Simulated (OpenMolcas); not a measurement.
# Mn⁴⁺ among point charges: CASSCF and CASPT2 levels and susceptibility

Aim: the splitting of the states of Mn⁴⁺ in the field of 5 point charges, its lowest levels with spin-orbit coupling and its magnetic susceptibility.

Program: OpenMolcas 26.06. Level of theory: state-averaged CASSCF and CASPT2, spin-orbit coupling by RASSI with atomic mean-field integrals. These are calculated values, not measurements, unless marked.

**1. The atom as given**

```
Species                           : Mn⁴⁺ (manganese, Z = 25, 21 electrons)
Basis                             : ANO-RCC-VTZP [6s5p3d2f1g], 59 functions
Scalar Hamiltonian                : DKH2, point nucleus
Inactive shells                   : 1s 2s 2p 3s 3p
Active space                      : 3 electrons in 5 orbitals (3d)
Some configurations of this space : 3d³
Orbitals                          : optimised for each spin and parity, averaged over all roots
```

Outer shells as boxes (Hund's rule):

3d3
```
3d [↑ ][↑ ][↑ ][  ][  ]
```

The ion sits among 5 point charges of -2 e arranged as a trigonal bipyramid (D3h), 2.03 Å from the ion, with the axial distance 2.172 Å.

Each step is its own input file, run in one work folder so that later steps find the files of earlier ones. Labels, J, g values, rates, χT and fits are worked out afterwards by a script from the matrices that RASSI stores.

**2. One- and two-electron integrals**

a.inp

```
&GATEWAY
Coord
1

Mn 0.0 0.0 0.0
Basis=ANO-RCC-VTZP
Group=NoSym
NoMove
AngMom=0.0 0.0 0.0
AMFI
XField
5 Angstrom 0
2.030000 0.000000 0.000000 -2.000000
-1.015000 1.758032 0.000000 -2.000000
-1.015000 -1.758032 0.000000 -2.000000
0.000000 0.000000 2.172100 -2.000000
0.000000 0.000000 -2.172100 -2.000000
&SEWARD
```

Started as:

```bash
$ OMP_NUM_THREADS=1 MOLCAS_MEM=1689 MOLCAS_PROJECT=a pymolcas a.inp > a.log
```

Standard output:

```text
Basis set label: MN.ANO-RCC...6S5P3D2F1G.

      Electronic valence basis set:
      ------------------
      Associated Effective Charge  25.000000 au
      Associated Actual Charge     25.000000 au
      Nuclear Model: Point charge

      Shell  nPrim  nBasis  Cartesian Spherical Contaminant
         s      21       6        X
         p      15       5        X
         d      10       3                 X
         f       6       2                 X
         g       4       1                 X
                  Relativistic Douglas-Kroll-Hess integrals:
                    - DKH order of Hamiltonian: 2
                    - DKH order of Properties : 0
                  Atomic mean-field integrals
```

**3. CASSCF: quartets, 10 roots**

a.inp

```
&RASSCF
FileOrb=start.orb
Symmetry=1
Spin=4
nActEl=3 0 0
Inactive=9
Ras2=5
CIRoot=10 10 1
SDav=10
CIMx=300
Iter=120 100
PrWF=0.3
OrbListing=Nothing
MaxOrb=0
>>> COPY $Project.JobIph JOB001
```

start.orb holds the contracted functions of the basis, ordered by shell, or the orbitals of the step before.

Standard output, cut to the lines that bear on the results:

```text
[...]
      Number of active orbitals                  5
[...]
      Spin quantum number                      1.5
[...]
      Active orbitals                            5
[...]
      Number of CSFs                            10
      Number of root(s) required                10
[...]
      Convergence after  9 iterations
[...]
      Natural orbitals and occupation numbers for root  1
      sym 1:   1.000000   1.000000  -0.000000   1.000000  -0.000000
      Natural orbitals and occupation numbers for root  2
      sym 1:   0.000000   1.000000   0.000000   1.000000   1.000000
      Natural orbitals and occupation numbers for root  3
      sym 1:   0.718689   0.281311   0.281311   0.718689   1.000000
::    RASSCF root number  1 Total energy:  -1163.72105142
::    RASSCF root number  2 Total energy:  -1163.72105142
::    RASSCF root number  3 Total energy:  -1163.71550332
[...]
::    RASSCF root number  7 Total energy:  -1163.71169415
::    RASSCF root number  8 Total energy:  -1163.62560223
::    RASSCF root number  9 Total energy:  -1163.62560223
::    RASSCF root number 10 Total energy:  -1163.62259242
```

**4. Reference wave functions, doublets, 40 roots**

a.inp

```
&RASSCF
FileOrb=start.orb
Symmetry=1
Spin=2
nActEl=3 0 0
Inactive=9
Ras2=5
CIRoot=40 40 1
SDav=40
CIMx=300
Iter=120 100
PrWF=0.3
OrbListing=Nothing
MaxOrb=0
>>> COPY $Project.JobIph JOB002
```

Started as:

```bash
$ OMP_NUM_THREADS=1 MOLCAS_MEM=1689 MOLCAS_PROJECT=a pymolcas a.inp > a.log
```

Standard output, cut to the lines that bear on the results:

```text
[...]
      Number of active orbitals                  5
[...]
      Spin quantum number                      0.5
[...]
      Active orbitals                            5
[...]
      Number of CSFs                            40
      Number of root(s) required                40
[...]
      Convergence after  7 iterations
[...]
      Natural orbitals and occupation numbers for root  1
      sym 1:   0.629504   0.742487   0.259041   0.739441   0.629527
      Natural orbitals and occupation numbers for root  2
      sym 1:   0.629527   0.739442   0.259041   0.742487   0.629503
      Natural orbitals and occupation numbers for root  3
      sym 1:   0.478284   0.791689   0.469169   0.791689   0.469169
::    RASSCF root number  1 Total energy:  -1163.62525992
::    RASSCF root number  2 Total energy:  -1163.62525992
::    RASSCF root number  3 Total energy:  -1163.62407125
[...]
::    RASSCF root number 27 Total energy:  -1163.57879908
::    RASSCF root number 28 Total energy:  -1163.57879908
::    RASSCF root number 29 Total energy:  -1163.50407198
::    RASSCF root number 30 Total energy:  -1163.50407197
```

**5. RASSI: spin-orbit coupling between the states**

a.inp

```
&RASSI
NrOfJobIphs=2 10 40
1 2 3 4 5 6 7 8 9 10
1 2 3 4 5 6 7 8 9 10 11 12 13 14 15 16 17 18 19 20 21 22 23 24 25 26 27
28 29 30 31 32 33 34 35 36 37 38 39 40
IphNames
JOB001
JOB002
EJob
SpinOrbit
DIPRint=1.0
SOCoupling=1000.0
Subsets=2
Property=9
'ANGMOM' 1 'ANGMOM' 2 'ANGMOM' 3 'MLTPL  1' 1 'MLTPL  1' 2 'MLTPL  1' 3
'AMFI' 1 'AMFI' 2 'AMFI' 3
SOProperty=3
'ANGMOM' 1 'ANGMOM' 2 'ANGMOM' 3
```

Standard output, cut to the lines that bear on the results:

```text
SPIN-FREE ENERGIES:
  (Shifted by EMIN (a.u.) =      -1163.7210514200)
 SF State       Relative EMIN(au)   Rel lowest level(eV)    D:o, cm**(-1)      L_eff
     1             0.0000000000        0.0000000000              0.0000         3.0
     2             0.0000000033        0.0000000890              0.0007         3.0
     3             0.0055481021        0.1509715481           1217.6677         3.0
     4             0.0055481034        0.1509715848           1217.6680         3.0
     5             0.0084946220        0.2311504392           1864.3540         3.0
     6             0.0085093031        0.2315499336           1867.5762         3.0
     7             0.0093572703        0.2546242951           2053.6834         3.0
     8             0.0954491867        2.5973046856          20948.6751         1.0
     9             0.0954491896        2.5973047661          20948.6757         1.0
    11             0.0957914998        2.6066195008          21023.8041         4.0
[...]
Eigenvalues of complex Hamiltonian:
   -----------------------------------
  (Shifted by EMIN (a.u.) =      -1163.7210514200)
 SO State       Relative EMIN(au)   Rel lowest level(eV)    D:o, cm**(-1)     J-value
     1            -0.0024664887        0.0000000000              0.0000         2.2
     2            -0.0024664887        0.0000000000              0.0000         2.2
     3            -0.0016002503        0.0235715501            190.1174         2.1
     4            -0.0016002503        0.0235715501            190.1174         2.1
     5            -0.0002155116        0.0612522096            494.0324         2.2
     6            -0.0002155116        0.0612522096            494.0324         2.2
     7             0.0016345223        0.1115941959            900.0679         2.4
     8             0.0016345223        0.1115941959            900.0679         2.4
     9             0.0034427347        0.1607981613           1296.9246         2.3
    10             0.0034427347        0.1607981613           1296.9246         2.3
    11             0.0051395665        0.2069713063           1669.3362         3.4
[...]
```

Time for these steps: 14 s (1 thread, shared host).

Spin-free states, with their symmetry labels:

```tsv
state	degeneracy	E (cm-1)	free-ion L (%)
4E	2	0	F (100)
4E	2	1218	F (100)
4A2	1	1864	F (100)
4A1	1	1868	F (100)
4A2	1	2054	F (100)
4E	2	20949	P (100)
2E	2	21024	G (98)
2A1	1	21285	G (99)
2E	2	21339	G (98)
2E	2	21405	G (96)
4A2	1	21609	P (100)
2A2	1	21764	G (100)
2A1	1	21772	G (100)
2A2	1	27200	P (56)
2E	2	27273	H (100)
2E	2	27688	P (49)
2E	2	28172	H (87)
2E	2	28416	H (98)
2A1	1	28498	H (100)
2A2	1	28499	H (100)
2E	2	28573	P (47)
2A2	1	28849	H (56)
2E	2	30497	D (88)
2A1	1	30562	D (99)
```

With spin-orbit coupling:

| E (cm-1) | Degeneracy | Label | 2S+1 | g |
| --- | --- | --- | --- | --- |
| 0.0 | 2 | E1/2 | 4 | 0.15 0.15 1.88 |
| 190.1 | 2 | E3/2 | 4 | 0.00 0.00 2.09 |
| 494.0 | 2 | E1/2 | 4 | 0.00 0.00 6.05 |
| 900.1 | 2 | E1/2 | 4 | 0.00 0.00 9.95 |
| 1297 | 2 | E1/2 | 4 | 2.50 2.50 2.79 |
| 1669 | 2 | E1/2 | 4 | 1.21 4.54 4.54 |
| 1687 | 2 | E3/2 | 4 | 0.00 0.00 2.93 |
| 1863 | 2 | E3/2 | 4 | 0.00 0.00 1.37 |
| 2030 | 2 | E1/2 | 4 | 0.00 0.00 7.43 |
| 2285 | 2 | E1/2 | 4 | 0.04 0.04 4.52 |
| 2659 | 2 | E1/2 | 4 | 0.04 0.04 8.06 |
| 2783 | 2 | E3/2 | 4 | 0.00 0.00 5.61 |
| 2908 | 2 | E1/2 | 4 | 1.87 6.19 6.19 |
| 3022 | 2 | E3/2 | 4 | 0.00 0.00 12.00 |
| 21181 | 2 | E1/2 | 4 | 0.57 0.57 3.88 |
| 21246 | 2 | E1/2 | 2 | 0.01 0.01 6.00 |
| 21294 | 2 | E1/2 | 4 | 0.17 1.24 1.24 |
| 21435 | 2 | E3/2 | 4 | 0.00 0.00 4.20 |
| 21539 | 2 | E1/2 | 2 | 1.14 3.14 3.14 |
| 21593 | 2 | E3/2 | 2 | 0.00 0.00 3.11 |
| 21685 | 2 | E1/2 | 4 | 0.00 0.00 7.96 |
| 21812 | 2 | E1/2 | 2 | 0.00 0.00 5.46 |
| 21826 | 2 | E3/2 | 2 | 0.00 0.00 9.98 |
| 22101 | 2 | E3/2 | 2 | 0.00 0.00 3.61 |

The table of states holds 24 of 33 computed; the rest, higher up, is left out. Labels of spin-orbit levels are those of the rotation subgroup (D3 for D3h). Principal g values are given for doublets only; a zero marks a field direction without first-order Zeeman splitting.

Powder χT (cm³ K/mol): 0.12 at 2 K, 0.13 at 5 K, 0.14 at 10 K, 0.17 at 20 K, 0.26 at 50 K, 0.40 at 100 K, 0.51 at 150 K, 0.62 at 200 K, 0.73 at 250 K, 0.83 at 300 K.

**6. CASPT2: IPEA 0.25, imaginary shift 0.1 (closed shells correlated: 3s 3p)**

a.inp

```
>>> COPY JOB001 $Project.JobIph
&CASPT2
Multistate=10 1 2 3 4 5 6 7 8 9 10
NoMult
Frozen=5
IPEA=0.25
Imaginary=0.1
MaxIter=60
WThr=0.0 0.3 0.05
PrWF=0.5
NoMix
>>> COPY JOB002 $Project.JobIph
&CASPT2
Multistate=40 1 2 3 4 5 6 7 8 9 10 11 12 13 14 15 16 17 18 19 20 21 22
23 24 25 26 27 28 29 30 31 32 33 34 35 36 37 38 39 40
NoMult
Frozen=5
IPEA=0.25
Imaginary=0.1
MaxIter=60
WThr=0.0 0.3 0.05
PrWF=0.5
NoMix
```

Started as:

```bash
$ OMP_NUM_THREADS=1 MOLCAS_MEM=1689 MOLCAS_PROJECT=a pymolcas a.inp > a.log
```

Standard output:

```text
Orbital specifications:
      -----------------------

      Symmetry species                           1
                                                 a
      Frozen orbitals                            5
      Inactive orbitals                          4
      Active orbitals                            5
      Secondary orbitals                        45
      Deleted orbitals                           0
      Number of basis functions                 59
Type of calculation                        SS-CASPT2
      Fock operator                              state-specific
      IPEA shift                                 0.25
      Real shift                                 0.00
      Imaginary shift                            0.10
      The input orbitals will be transformed to quasi-canonical
Reference energy:       -1163.7210514200
      E2 (Non-variational):      -0.3238337803
      Shift correction:          -0.0000543220
      E2 (Variational):          -0.3238881023
      Total energy:           -1164.0449395222
      Residual norm:              0.0000003004
      Reference weight:           0.96285
      Contributions to the CASPT2 correlation energy
      Active & Virtual Only:         -0.0188960611
      One Inactive Excited:          -0.1487498440
      Two Inactive Excited:          -0.1561878751
Reference energy:       -1163.7210514167
      E2 (Non-variational):      -0.3240623174
      Shift correction:          -0.0000545761
      E2 (Variational):          -0.3241168934
      Total energy:           -1164.0451683101
      Residual norm:              0.0000003120
      Reference weight:           0.96277
      Contributions to the CASPT2 correlation energy
      Active & Virtual Only:         -0.0190549318
      One Inactive Excited:          -0.1488032392
      Two Inactive Excited:          -0.1562041464
::    CASPT2 Root  1     Total energy:  -1164.04493952
::    CASPT2 Root  2     Total energy:  -1164.04516831
::    CASPT2 Root  3     Total energy:  -1164.04330598
::    CASPT2 Root  4     Total energy:  -1164.04330588
::    CASPT2 Root  5     Total energy:  -1164.04093799
::    CASPT2 Root  6     Total energy:  -1164.04092715
::    CASPT2 Root  7     Total energy:  -1164.03855991
::    CASPT2 Root  8     Total energy:  -1163.96812908
::    CASPT2 Root  9     Total energy:  -1163.96812899
::    CASPT2 Root 10     Total energy:  -1163.96464248
Orbital specifications:
      -----------------------

      Symmetry species                           1
                                                 a
      Frozen orbitals                            5
      Inactive orbitals                          4
      Active orbitals                            5
      Secondary orbitals                        45
      Deleted orbitals                           0
      Number of basis functions                 59
Type of calculation                        SS-CASPT2
      Fock operator                              state-specific
      IPEA shift                                 0.25
      Real shift                                 0.00
      Imaginary shift                            0.10
      The input orbitals will be transformed to quasi-canonical
Reference energy:       -1163.6252599201
      E2 (Non-variational):      -0.3394566231
      Shift correction:          -0.0000649831
      E2 (Variational):          -0.3395216062
      Total energy:           -1163.9647815264
      Residual norm:              0.0000004692
      Reference weight:           0.95934
      Contributions to the CASPT2 correlation energy
      Active & Virtual Only:         -0.0254667111
      One Inactive Excited:          -0.1547151785
      Two Inactive Excited:          -0.1592747335
Reference energy:       -1163.6252599201
      E2 (Non-variational):      -0.3393627363
      Shift correction:          -0.0000648630
      E2 (Variational):          -0.3394275993
      Total energy:           -1163.9646875194
      Residual norm:              0.0000004689
      Reference weight:           0.95937
      Contributions to the CASPT2 correlation energy
      Active & Virtual Only:         -0.0254660217
      One Inactive Excited:          -0.1546947989
      Two Inactive Excited:          -0.1592019158
::    CASPT2 Root  1     Total energy:  -1163.96478153
::    CASPT2 Root  2     Total energy:  -1163.96468752
::    CASPT2 Root  3     Total energy:  -1163.96375840
::    CASPT2 Root  4     Total energy:  -1163.96322751
::    CASPT2 Root  5     Total energy:  -1163.96322734
::    CASPT2 Root  6     Total energy:  -1163.96267394
::    CASPT2 Root  7     Total energy:  -1163.96264960
::    CASPT2 Root  8     Total energy:  -1163.96170569
::    CASPT2 Root  9     Total energy:  -1163.96168858
::    CASPT2 Root 10     Total energy:  -1163.93799369
::    CASPT2 Root 11     Total energy:  -1163.93226639
::    CASPT2 Root 12     Total energy:  -1163.93226637
::    CASPT2 Root 13     Total energy:  -1163.93570989
::    CASPT2 Root 14     Total energy:  -1163.93571156
::    CASPT2 Root 15     Total energy:  -1163.93096935
::    CASPT2 Root 16     Total energy:  -1163.93085082
::    CASPT2 Root 17     Total energy:  -1163.92787684
::    CASPT2 Root 18     Total energy:  -1163.92808169
::    CASPT2 Root 19     Total energy:  -1163.92868918
::    CASPT2 Root 20     Total energy:  -1163.92869019
::    CASPT2 Root 21     Total energy:  -1163.93410184
::    CASPT2 Root 22     Total energy:  -1163.93410256
::    CASPT2 Root 23     Total energy:  -1163.93043885
::    CASPT2 Root 24     Total energy:  -1163.93036718
::    CASPT2 Root 25     Total energy:  -1163.93036772
::    CASPT2 Root 26     Total energy:  -1163.93181870
::    CASPT2 Root 27     Total energy:  -1163.92504365
::    CASPT2 Root 28     Total energy:  -1163.92505303
::    CASPT2 Root 29     Total energy:  -1163.85890773
::    CASPT2 Root 30     Total energy:  -1163.85902394
```

This run took 12 s in all on 1 thread, shared host.

SS-CASPT2: lowest energy less the reference's lowest, -0.3240 hartree; reference weights 0.954 to 0.963.

States without spin-orbit coupling:

```tsv
state	degeneracy	E (cm-1)	free-ion L (%)
4E	2	0	F (100)
4E	2	384	F (100)
4A2	1	903	F (100)
4A1	1	906	F (100)
4A2	1	1425	F (100)
4E	2	16883	P (100)
2E	2	17628	G (98)
4A2	1	17648	P (100)
2A1	1	17842	G (99)
2E	2	17959	G (98)
2E	2	18083	G (96)
2A2	1	18293	G (100)
2A1	1	18297	G (100)
2A2	1	23497	P (56)
2E	2	23998	P (49)
2E	2	24351	P (47)
2E	2	24754	H (100)
2A1	1	24852	D (99)
2E	2	25052	H (87)
2A2	1	25155	H (56)
2E	2	25171	D (88)
2A2	1	25539	H (100)
2A1	1	25539	H (100)
2E	2	25695	H (98)
```

With spin-orbit coupling:

```
E (cm-1)  Degeneracy  Label  2S+1                g
       0           2   E1/2     4   0.50 0.50 1.52
     120           2   E3/2     4   0.00 0.00 2.18
     440           2   E1/2     4   0.00 0.00 6.12
     620           2   E1/2     4   2.77 2.77 3.12
     900           2   E3/2     4   0.00 0.00 1.38
     940           2   E1/2     4   0.00 0.00 9.77
    1010           2   E1/2     4   0.51 4.32 4.32
    1250           2   E3/2     4   0.00 0.00 2.75
    1280           2   E1/2     4   0.00 0.00 6.19
    1590           2   E1/2     4   0.03 0.03 5.69
    1850           2   E1/2     4   0.03 0.03 8.24
    2160           2   E3/2     4  0.00 0.00 12.00
    2220           2   E3/2     4   0.00 0.00 5.68
    2340           2   E1/2     4   1.89 6.05 6.05
   17220           2   E1/2     4   0.39 0.39 3.92
   17340           2   E1/2     4   0.12 0.95 0.95
   17480           2   E3/2     4   0.00 0.00 4.15
   17720           2   E1/2     4   0.00 0.00 8.00
   17950           2   E1/2     2   0.01 0.01 6.01
   18220           2   E1/2     2   1.23 3.02 3.02
   18270           2   E3/2     4   0.00 0.00 5.48
   18340           2   E1/2     4   1.93 4.56 4.56
   18350           2   E3/2     2   0.00 0.00 3.55
   18540           2   E1/2     2   0.01 0.01 5.10
```

Powder χT (cm³ K/mol): 0.09 at 2 K, 0.10 at 5 K, 0.11 at 10 K, 0.13 at 20 K, 0.20 at 50 K, 0.30 at 100 K, 0.39 at 150 K, 0.49 at 200 K, 0.59 at 250 K, 0.70 at 300 K.

**7. The methods side by side**

A. CASSCF
B. SS-CASPT2, IPEA 0.25, imaginary shift 0.1 (closed shells correlated: 3s 3p)

```tsv
method	ground state	first state of that spin (cm-1)	first gap with spin-orbit (cm-1)	χT at 300 K
A	4E	4E 1218	190.1	0.83
B	4E	4E 383.6	118.8	0.70
```

**8. Summary of results**

```
                                            quantity                                                                        value
                                              method  SS-CASPT2, IPEA 0.25, imaginary shift 0.1 (closed shells correlated: 3s 3p)
                              spin-free ground state                                               4E, 2-fold in its orbital part
first state of the same spin within the active space                                                               4E at 384 cm⁻¹
                                        lowest level                                            2-fold E1/2, g = 0.50, 0.50, 1.52
                                          next level                                                                   118.8 cm⁻¹
                                         χT at 300 K                                                               0.70 cm³ K/mol
                           effective moment at 300 K                                                                      2.37 μB
```

Cost by method:

```tsv
method	time of its own steps	time with the reference
A. CASSCF	14 s	14 s
B. SS-CASPT2, IPEA 0.25, imaginary shift 0.1, +3s 3p	12 s	26 s
```

Times are of one thread on a shared host.

The spin-free ground state (4E) comes to 100 % from free-ion F terms and keeps the highest spin of the shell. χT at 300 K is 0.70, against 1.88 cm³ K/mol for the spin alone, so spin-orbit coupling lowers it. CASPT2 does not keep the components of a term degenerate, and the means are used. The field of point charges can differ much from that of real complexes. This is an electrostatic model: the charges have no orbitals.
